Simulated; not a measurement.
# Hg6O: what a guessed cell relaxes into

The task: take a trial cell of Hg6O to zero force and stress.

Method: DFT PBE, scalar-relativistic, plane waves, PAW.

## (1) The structure to begin with

It takes space group Pm-3m (No. 221, cubic). Conventional cell: a = 5.427 Å, b = 5.427 Å, c = 5.427 Å, α = 90.00°, β = 90.00°, γ = 90.00°. Hg (site symmetry 4mm) has 5 Hg at 2.17 to 2.30 Å as nearest neighbours. Around O (site symmetry m-3m) lie 24 Hg at 3.99 Å.

Structure file:

```
Hg O
1.0
     5.42672    0.00000    0.00000
     0.00000    5.42672    0.00000
     0.00000    0.00000    5.42672
Hg O
6 1
Direct
  0.79989 0.50000 0.50000
  0.20011 0.50000 0.50000
  0.50000 0.50000 0.79989
  0.50000 0.50000 0.20011
  0.50000 0.20011 0.50000
  0.50000 0.79989 0.50000
  0.00000 0.00000 0.00000
```

Recipe of the guess: species swapped into a database cell of PrB6 (Pm-3m, No. 221), with O on the Pr sites and Hg on the B sites. The dimensions are guesses.

## (2) Probe: one point on a coarse mesh

input.yaml reads:

```yaml
crystal:
  lattice:
    - [5.426724, 0.0, 0.0]
    - [0.0, 5.426724, 0.0]
    - [0.0, 0.0, 5.426724]
  atoms:
    - { symbol: Hg, position: [0.79988581, 0.5, 0.5] }
    - { symbol: Hg, position: [0.20011419, 0.5, 0.5] }
    - { symbol: Hg, position: [0.5, 0.5, 0.79988581] }
    - { symbol: Hg, position: [0.5, 0.5, 0.20011419] }
    - { symbol: Hg, position: [0.5, 0.20011419, 0.5] }
    - { symbol: Hg, position: [0.5, 0.79988581, 0.5] }
    - { symbol: O, position: [0.0, 0.0, 0.0] }
basis:
  ecutwfc: 420
kpoints:
  mp_grid: { grid: [4, 4, 4] }
hamiltonian:
  xc: pbe
scf:
  occupations: { method: gaussian, width: 0.1 }
  lower_state_search: "off"
output:
  forces: true
  stress: true
  eigenvalues: true
```

Command:

```sh
$ dft run input.yaml --threads 1 --pin off --max-ram 2048MiB --backend cpu --events-out ev --progress --plain --runs-dir out
```

What it wrote, cut to the lines that bear on the results:

```text
[...]
SCF converged after 10 iterations
Free energy (F): -83413.277109 eV
[...]
E sigma→0 (E₀):  -83413.270081 eV
Entropy (-TS):   -0.014055 eV (-2.008 meV/atom)
Fermi energy:    13.374308 eV
[...]
--- Forces (eV/Å), atoms counted from 1 ---
  atom   1  Hg    11.20571479     0.00000000     0.00000000
  atom   2  Hg   -11.20571479    -0.00000000     0.00000000
  atom   3  Hg    -0.00000000    -0.00000000    11.20571479
  atom   4  Hg    -0.00000000     0.00000000   -11.20571479
  atom   5  Hg     0.00000000   -11.20571479     0.00000000
  atom   6  Hg    -0.00000000    11.20571479     0.00000000
  atom   7  O     -0.00000000     0.00000000    -0.00000000
[...]
--- Stress (GPa, compression-positive) ---
      103.452938       0.000000       0.000000
       -0.000000     103.452938      -0.000000
        0.000000      -0.000000     103.452938
  P = ⅓ Tr σ = 103.4529 GPa (1034.529 kbar)
--- Band table (eV; the first three rows and the last of 10) ---
[...]
```

Wall time 4.8 s (1 thread of Intel Xeon Platinum 8488C (Sapphire Rapids), shared host); peak memory 0.49 GiB.

Read-out: pressure 103.5 GPa, largest force 11.21 eV/Å, gap on this mesh none (metal). A cheap, loose relaxation comes first.

## (3) Coarse relaxation

Changes to input.yaml since step 2:

```diff
@@ -26 +26,6 @@
   eigenvalues: true
+relax:
+  adjacent_minimum: "off"
+  f_tol: 0.04
+  max_steps: 70
+  cell: { stress_tol: 0.4 }
```

Command:

```sh
$ dft run input.yaml --threads 1 --pin off --max-ram 2048MiB --backend cpu --events-out ev --progress --plain --runs-dir out
```

What it wrote:

```text
Warning: RAYON_NUM_THREADS=1 ignored (pool sized by the plan → 1); use --threads N
Engine: dft, x86_64-unknown-linux-gnu
Pseudopotentials: kind: paw
Pseudopotential: Hg, paw, valence charge 20, recommended cutoff 420 eV (normal), Hg.paw
Pseudopotential: O, paw, valence charge 6, recommended cutoff 420 eV (normal), O.paw
Functional definition: PBE
  parameter kappa = 0.804
  parameter beta = 0.06672455060314922
  exchange = pbe_x(kappa = kappa, mu = beta*pi^2/3)
  correlation = pbe_c(beta = beta)
Crystal: 7 atoms, lattice volume = 159.813 Å³
Basis set: ecut = 420 eV, 3119 PW (Γ), exchange–correlation on 80×80×80 points (8 copies of the dense FFT grid, shifted against one another)
Bands: 76, of which v1, the nominal top of the filled ones, is band 63 counted from 1 (62 counted from 0)
Symmetry: 48 space group operations
Space group: Pm-3m (ITA 221), of the structure as read, at distance tolerance 5.4e-5 Å
k-points: 10 of 64
Non-local potential: Hg, projectors of the file, l = 0: 3, l = 1: 2, l = 2: 2, l = 3: 1
Non-local potential: O, projectors of the file, l = 0: 2, l = 1: 2, l = 2: 1
PAW form: soft (Blöchl's): semilocal exchange-correlation on the pseudo side does not see the compensation charge
PAW one-centre angular grid: Hg, 590 points (default); XC on 64 Gauss nodes
PAW one-centre angular grid: O, 110 points (default); XC on 64 Gauss nodes
Initial density: superposition of atomic densities (neutral atoms: chi_scale 0, normalization atom), corrected by the library's trained network
Initial wavefunctions: pseudopotential atomic-orbital guess
Functional: x = pbe(κ = 0.804, μ = 0.2195149727645171), c = pbe(β = 0.06672455060314922)
SCF iter   1: F=—  HF=-83413.552003 eV  |F-HF|=—  |Δ(HF+E_count)|=         —  Δρ=3.36e-2  dr2=3.62e0  ethr=1.77e-3  ⟨swp⟩=6.6  Hψ=3095  notcnv=0  defer=22
preconditioner: auto → LDOS  [metal: Δε(μ)=0.048 eV  Ē_g=14.478 eV  σ=0.100 eV  W_gap=0.27  n_scr=56 (ndim 8)  ℏωp=25.9 eV  f_vac=0.270  D(μ)=3.28/eV (n_scr^D=18)  β→1.0]
SCF iter   2: F=—  HF=-83414.239216 eV  |F-HF|=—  |Δ(HF+E_count)|=   6.87e-1  Δρ=8.16e-2  dr2=1.96e1  ethr=1.77e-3  ⟨swp⟩=2.8  Hψ=1359  notcnv=0  defer=64  recentre
SCF iter   3: F=—  HF=-83413.316337 eV  |F-HF|=—  |Δ(HF+E_count)|=   9.23e-1  Δρ=1.35e-2  dr2=6.50e-1  ethr=1.77e-3  ⟨swp⟩=2.3  Hψ=1318  notcnv=0  defer=38
SCF iter   4: F=—  HF=-83413.278180 eV  |F-HF|=—  |Δ(HF+E_count)|=   3.82e-2  Δρ=1.28e-3  dr2=9.29e-3  ethr=5.16e-4  ⟨swp⟩=1.0  Hψ=864  notcnv=0  defer=54
SCF iter   5: F=—  HF=-83413.277798 eV  |F-HF|=—  |Δ(HF+E_count)|=   3.81e-4  Δρ=1.59e-3  dr2=7.82e-3  ethr=7.37e-6  ⟨swp⟩=2.0  Hψ=1105  notcnv=0  defer=54
SCF iter   6: F=—  HF=-83413.277353 eV  |F-HF|=—  |Δ(HF+E_count)|=   4.45e-4  Δρ=9.44e-4  dr2=3.00e-3  ethr=6.21e-6  ⟨swp⟩=1.0  Hψ=693  notcnv=0  defer=54
SCF iter   7: F=—  HF=-83413.277173 eV  |F-HF|=—  |Δ(HF+E_count)|=   1.81e-4  Δρ=2.13e-4  dr2=1.35e-4  ethr=2.38e-6  ⟨swp⟩=1.0  Hψ=693  notcnv=0  defer=54
SCF iter   8: F=—  HF=-83413.277195 eV  |F-HF|=—  |Δ(HF+E_count)|=   2.22e-5  Δρ=4.42e-5  dr2=7.90e-6  ethr=1.07e-7  ⟨swp⟩=2.0  Hψ=885  notcnv=0  defer=54
SCF iter   9: F=—  HF=-83413.277109 eV  |F-HF|=—  |Δ(HF+E_count)|=   8.60e-5  Δρ=1.64e-5  dr2=9.10e-7  ethr=6.27e-9  ⟨swp⟩=2.0  Hψ=1046  notcnv=0  defer=54
SCF iter  10: F=-83413.277109 eV  HF=-83413.277109 eV  |F-HF|=1.31e-8  |Δ(HF+E_count)|=   4.15e-8  Δρ=2.53e-6  dr2=1.49e-8  ethr=7.94e-11  ⟨swp⟩=11.9  Hψ=3714  notcnv=0
SCF 1 converged in 10 iterations: F = -83413.277109 eV  dr2 = 1.49e-8
relax step   1: F+E_penalty+E_count = -83413.27710873 eV  Δ(F+E_penalty+E_count) = +0.000e0 eV  max|allowed force component| = 1.121e1 eV/Å  Δτ_max = 0.0000 Å  P = +103.453 GPa  Ω = 159.813 Å³  (10 SCF iters, dr2 threshold 1.00e-7 eV, accepted)
[... from here on, the SCF cycles and remarks between the steps are left out ...]
relax step   2: F+E_penalty+E_count = -83425.99202633 eV  Δ(F+E_penalty+E_count) = -1.271e1 eV  max|allowed force component| = 3.438e0 eV/Å  Δτ_max = 0.0627 Å  P = +53.986 GPa  Ω = 184.583 Å³  energy of the carried Pulay correction = -2.161e-2 eV  (7 SCF iters, dr2 threshold 7.00e-7 eV, accepted)
relax step   3: F+E_penalty+E_count = -83432.84456555 eV  Δ(F+E_penalty+E_count) = -6.853e0 eV  max|allowed force component| = 9.424e-1 eV/Å  Δτ_max = 0.0127 Å  P = +28.319 GPa  Ω = 211.542 Å³  energy of the carried Pulay correction = -4.188e-2 eV  (7 SCF iters, dr2 threshold 7.00e-7 eV, accepted)
relax step   4: F+E_penalty+E_count = -83436.48011818 eV  Δ(F+E_penalty+E_count) = -3.636e0 eV  max|allowed force component| = 2.843e-1 eV/Å  Δτ_max = 0.0060 Å  P = +12.597 GPa  Ω = 240.988 Å³  energy of the carried Pulay correction = -6.097e-2 eV  (8 SCF iters, dr2 threshold 7.00e-7 eV, accepted)
relax step   5: F+E_penalty+E_count = -83437.73814244 eV  Δ(F+E_penalty+E_count) = -1.258e0 eV  max|allowed force component| = 9.888e-2 eV/Å  Δτ_max = 0.0041 Å  P = +1.121 GPa  Ω = 271.056 Å³  energy of the carried Pulay correction = -7.786e-2 eV  (8 SCF iters, dr2 threshold 7.00e-7 eV, accepted)
relax step   6: F+E_penalty+E_count = -83437.74743518 eV  Δ(F+E_penalty+E_count) = -9.293e-3 eV  max|allowed force component| = 6.365e-2 eV/Å  Δτ_max = 0.0009 Å  P = -0.118 GPa  Ω = 274.427 Å³  energy of the carried Pulay correction = -7.962e-2 eV  (5 SCF iters, dr2 threshold 7.00e-7 eV, accepted)
relax step   7: F+E_penalty+E_count = -83437.74781677 eV  Δ(F+E_penalty+E_count) = -3.816e-4 eV  max|allowed force component| = 4.651e-2 eV/Å  Δτ_max = 0.0003 Å  P = -0.013 GPa  Ω = 274.143 Å³  energy of the carried Pulay correction = -7.947e-2 eV  (4 SCF iters, dr2 threshold 2.53e-7 eV, accepted)
relax step   8: F+E_penalty+E_count = -83437.74797974 eV  Δ(F+E_penalty+E_count) = -1.630e-4 eV  max|allowed force component| = 8.478e-4 eV/Å  Δτ_max = 0.0009 Å  P = +0.003 GPa  Ω = 274.113 Å³  energy of the carried Pulay correction = -7.946e-2 eV  (3 SCF iters, dr2 threshold 1.35e-7 eV, accepted)
relax step   9: F+E_penalty+E_count = -83439.35026012 eV  Δ(F+E_penalty+E_count) = -1.602e0 eV  max|allowed force component| = 1.204e-2 eV/Å  Δτ_max = 0.0000 Å  P = +8.097 GPa  Ω = 274.113 Å³  stress off target by 8.10e0 GPa  SCF on the basis re-selected at this cell (its energy is not comparable with the rows above)  (10 SCF iters)
relax step  10: F+E_penalty+E_count = -83440.54783389 eV  Δ(F+E_penalty+E_count) = -1.198e0 eV  max|allowed force component| = 1.475e-1 eV/Å  Δτ_max = 0.0061 Å  P = +4.109 GPa  Ω = 307.525 Å³  energy of the carried Pulay correction = -2.305e-2 eV  (7 SCF iters, dr2 threshold 7.00e-7 eV, accepted)
relax step  11: F+E_penalty+E_count = -83441.15069176 eV  Δ(F+E_penalty+E_count) = -6.029e-1 eV  max|allowed force component| = 1.600e-1 eV/Å  Δτ_max = 0.0051 Å  P = +1.449 GPa  Ω = 346.122 Å³  energy of the carried Pulay correction = -5.948e-2 eV  (7 SCF iters, dr2 threshold 7.00e-7 eV, accepted)
relax step  12: F+E_penalty+E_count = -83441.25851994 eV  Δ(F+E_penalty+E_count) = -1.078e-1 eV  max|allowed force component| = 9.246e-2 eV/Å  Δτ_max = 0.0004 Å  P = +0.235 GPa  Ω = 371.026 Å³  energy of the carried Pulay correction = -7.968e-2 eV  (7 SCF iters, dr2 threshold 7.00e-7 eV, accepted)
relax step  13: F+E_penalty+E_count = -83441.25873886 eV  Δ(F+E_penalty+E_count) = -2.189e-4 eV  max|allowed force component| = 7.069e-3 eV/Å  Δτ_max = 0.0053 Å  P = -0.063 GPa  Ω = 377.752 Å³  energy of the carried Pulay correction = -8.476e-2 eV  (6 SCF iters, dr2 threshold 5.34e-7 eV, accepted)
relax step  14: F+E_penalty+E_count = -83441.44588252 eV  Δ(F+E_penalty+E_count) = -1.871e-1 eV  max|allowed force component| = 9.662e-3 eV/Å  Δτ_max = 0.0000 Å  P = +0.638 GPa  Ω = 377.752 Å³  stress off target by 6.38e-1 GPa  SCF on the basis re-selected at this cell (its energy is not comparable with the rows above)  (9 SCF iters)
relax step  15: F+E_penalty+E_count = -83441.49031687 eV  Δ(F+E_penalty+E_count) = -4.443e-2 eV  max|allowed force component| = 4.149e-3 eV/Å  Δτ_max = 0.0014 Å  P = +0.329 GPa  Ω = 394.823 Å³  energy of the carried Pulay correction = -6.408e-3 eV  (6 SCF iters, dr2 threshold 7.00e-7 eV, accepted)
relax step  16: F+E_penalty+E_count = -83441.50310954 eV  Δ(F+E_penalty+E_count) = -1.279e-2 eV  max|allowed force component| = 3.335e-3 eV/Å  Δτ_max = 0.0014 Å  P = +0.053 GPa  Ω = 414.689 Å³  energy of the carried Pulay correction = -1.635e-2 eV  (8 SCF iters, accepted)
relax step  17: F+E_penalty+E_count = -83441.51821290 eV  Δ(F+E_penalty+E_count) = -1.510e-2 eV  max|allowed force component| = 3.226e-3 eV/Å  Δτ_max = 0.0000 Å  P = +0.043 GPa  Ω = 414.689 Å³  stress off target by 4.34e-2 GPa  SCF on the basis re-selected at this cell (its energy is not comparable with the rows above)  (8 SCF iters)
basis re-selected at this cell: Δ(F+E_penalty+E_count) = -1.510e-2 eV, ΔP = -0.010 GPa vs the last step (what re-selecting the basis moved, of the pressure what is left beyond the Pulay correction that the steps carried, after the strain that the cell walked since its last selection, with what the two solves' SCF thresholds leave and, on support functions, any second-order correction that the steps lacked; it is no measure of the basis error at this ecutwfc). This SCF's stress stands 4.34e-2 GPa from its target on what of the cell is left free (relax.cell.stress_tol is 4.00e-1 GPa) and its largest allowed force component is 3.23e-3 eV/Å (relax.f_tol is 4.00e-2 eV/Å): within both
SCF converged after 8 iterations
Free energy (F): -83441.518213 eV
Harris-Foulkes:  -83441.518213 eV  (|F-HF|=1.01e-8)
Internal energy: -83441.374879 eV  (E = F + TS)
E sigma→0 (E₀):  -83441.446546 eV
Entropy (-TS):   -0.143334 eV (-20.476 meV/atom)
Fermi energy:    1.699083 eV
--- Per-component energies (eV) ---
  E_band       = -3838.645782
  E_kinetic    = 3795.366955
  E_local      = -31646.551474  (includes V_loc(G=0)·N_el)
  E_nonlocal   = 485.941748
  E_hartree    = 13942.674950
  E_xc         = -1390.408501
  E_vxc        = -1658.522256  (∫ρ·V_xc dr)
  E_paw        = -59830.583119  (= ΣΔE_a)
  E_vpaw       = -2700.239350  (= ΣTr[D̂ρ^β])
  E_aug_tail   = 0.007828  (compensation charges beyond the density's cutoff)
  E_ewald      = -8797.823267
  E_smearing   = -0.143334  (= −TS)
  E_closure    = -0.000000  (closes the sum)
  Σ components = -83441.518213   (vs F -83441.518213, Δ=0.00e0)
--- Forces (eV/Å), atoms counted from 1 ---
  atom   1  Hg    -0.00322563     0.00000000     0.00000000
  atom   2  Hg     0.00322563    -0.00000000    -0.00000000
  atom   3  Hg     0.00000000     0.00000000    -0.00322563
  atom   4  Hg    -0.00000000    -0.00000000     0.00322563
  atom   5  Hg     0.00000000     0.00322563     0.00000000
  atom   6  Hg    -0.00000000    -0.00322563    -0.00000000
  atom   7  O     -0.00000000    -0.00000000     0.00000000
  max |Σ_I F_I| component: 4.34e-18 eV/Å
--- Stress (GPa, compression-positive) ---
        0.043439       0.000000      -0.000000
        0.000000       0.043439       0.000000
       -0.000000       0.000000       0.043439
  P = ⅓ Tr σ = 0.0434 GPa (0.434 kbar)
--- Band table (eV; the first three rows and the last of 10) ---
  k-point 0: bands = ["-112.4729", "-112.4723", "-112.4723", "-112.4714", "-112.4714", "-112.4714", "-60.9658", "-60.9508", "-60.9508", "-60.9240", "-60.9240", "-60.9240", "-60.9174", "-60.9174", "-60.9174", "-60.9147", "-60.9147", "-60.9147", "-60.9113", "-60.9113", "-60.9113", "-60.9075", "-60.9075", "-60.9075", "-13.0288", "-5.8339", "-4.9791", "-4.9791", "-4.9791", "-4.8268", "-4.8268", "-4.6892", "-4.6892", "-4.6892", "-4.6631", "-4.6631", "-4.6631", "-4.6028", "-4.6028", "-4.5572", "-4.2347", "-4.2347", "-4.2347", "-4.1043", "-4.1043", "-4.1043", "-4.0856", "-4.0856", "-3.9521", "-3.9123", "-3.9123", "-3.9123", "-3.8136", "-3.6247", "-3.6247", "-3.6247", "-0.9983", "-0.9983", "-0.3004", "-0.3004", "-0.3004", "1.6551", "1.6551", "1.6551", "2.0025", "4.9347", "4.9347", "4.9347", "5.8277", "5.8277", "5.8277", "5.8716", "5.8716", "5.8716", "7.0382", "8.3241"]
[... 3 lines left out ...]
--- Relaxed structure (14 steps of the walk, 14 accepted, 3 SCFs on fresh bases) ---
  F+E_penalty+E_count = -83441.51821290 eV   max|allowed force component| = 3.226e-3 eV/Å   (the final SCF, on the basis selected at the relaxed cell)
  cell:  # Å, volume = 414.6895 Å³
    - [7.4571751307052745, 5.25016527548062e-33, -1.2198057858708846e-32]
    - [1.2057123922674234e-33, 7.457175130705274, 3.8919834292825385e-34]
    - [-1.0143732584695793e-32, 3.8919834292825385e-34, 7.457175130705274]
  atoms:
    - { symbol: Hg, position: [0.8053143206074453, 0.5, 0.5] }
    - { symbol: Hg, position: [0.1946856793925548, 0.5, 0.5] }
    - { symbol: Hg, position: [0.49999999999999994, 0.5, 0.8053143206074453] }
    - { symbol: Hg, position: [0.49999999999999994, 0.5, 0.19468567939255482] }
    - { symbol: Hg, position: [0.49999999999999994, 0.19468567939255482, 0.5] }
    - { symbol: Hg, position: [0.49999999999999994, 0.8053143206074453, 0.5] }
    - { symbol: O, position: [-6.550239639064182e-19, -5.922329956888013e-19, 9.989472216437476e-21] }
```

Run time: 2.5 min. Hardware: 1 thread of Intel Xeon Platinum 8488C (Sapphire Rapids), shared host; peak memory 0.74 GiB.

Step by step:

| step | E - E(step 1) (eV/cell) | largest force component (eV/Å) | pressure (GPa) | volume (Å³) |
| --- | --- | --- | --- | --- |
| 1 | 0.0000 | 11.2057 | 103.45 | 159.81 |
| 2 | -12.7149 | 3.4376 | 53.99 | 184.58 |
| 3 | -19.5675 | 0.9424 | 28.32 | 211.54 |
| 4 | -23.2030 | 0.2843 | 12.60 | 240.99 |
| 5 | -24.4610 | 0.0989 | 1.12 | 271.06 |
| 6 | -24.4703 | 0.0637 | -0.12 | 274.43 |
| 7 | -24.4707 | 0.0465 | -0.01 | 274.14 |
| 8 | -24.4709 | 0.0008 | 0.00 | 274.11 |
| 9 | -26.0732 | 0.0120 | 8.10 | 274.11 |
| 10 | -27.2707 | 0.1475 | 4.11 | 307.52 |
| 11 | -27.8736 | 0.1600 | 1.45 | 346.12 |
| 12 | -27.9814 | 0.0925 | 0.23 | 371.03 |
| 13 | -27.9816 | 0.0071 | -0.06 | 377.75 |
| 14 | -28.1688 | 0.0097 | 0.64 | 377.75 |
| 15 | -28.2132 | 0.0041 | 0.33 | 394.82 |
| 16 | -28.2260 | 0.0033 | 0.05 | 414.69 |
| 17 | -28.2411 | 0.0032 | 0.04 | 414.69 |

Step 1 is the start. Steps 9, 14, 17 each repeat the geometry before them on a plane-wave basis chosen anew, so the energy can jump there without any move.

|  | before | after | change |
| --- | --- | --- | --- |
| a (Å) | 5.427 | 7.457 | +37.4 % |
| b (Å) | 5.427 | 7.457 | +37.4 % |
| c (Å) | 5.427 | 7.457 | +37.4 % |
| volume (Å³/atom) | 22.83 | 59.24 | +159.5 % |
| shortest distance (Å) | 2.172 | 2.904 | +33.7 % |
| space group (0.01 Å) | Pm-3m | Pm-3m | same |

The run keeps the 48 symmetry operations of the start, so it could not have lowered the symmetry.

(Continued in part 2 of 2.)
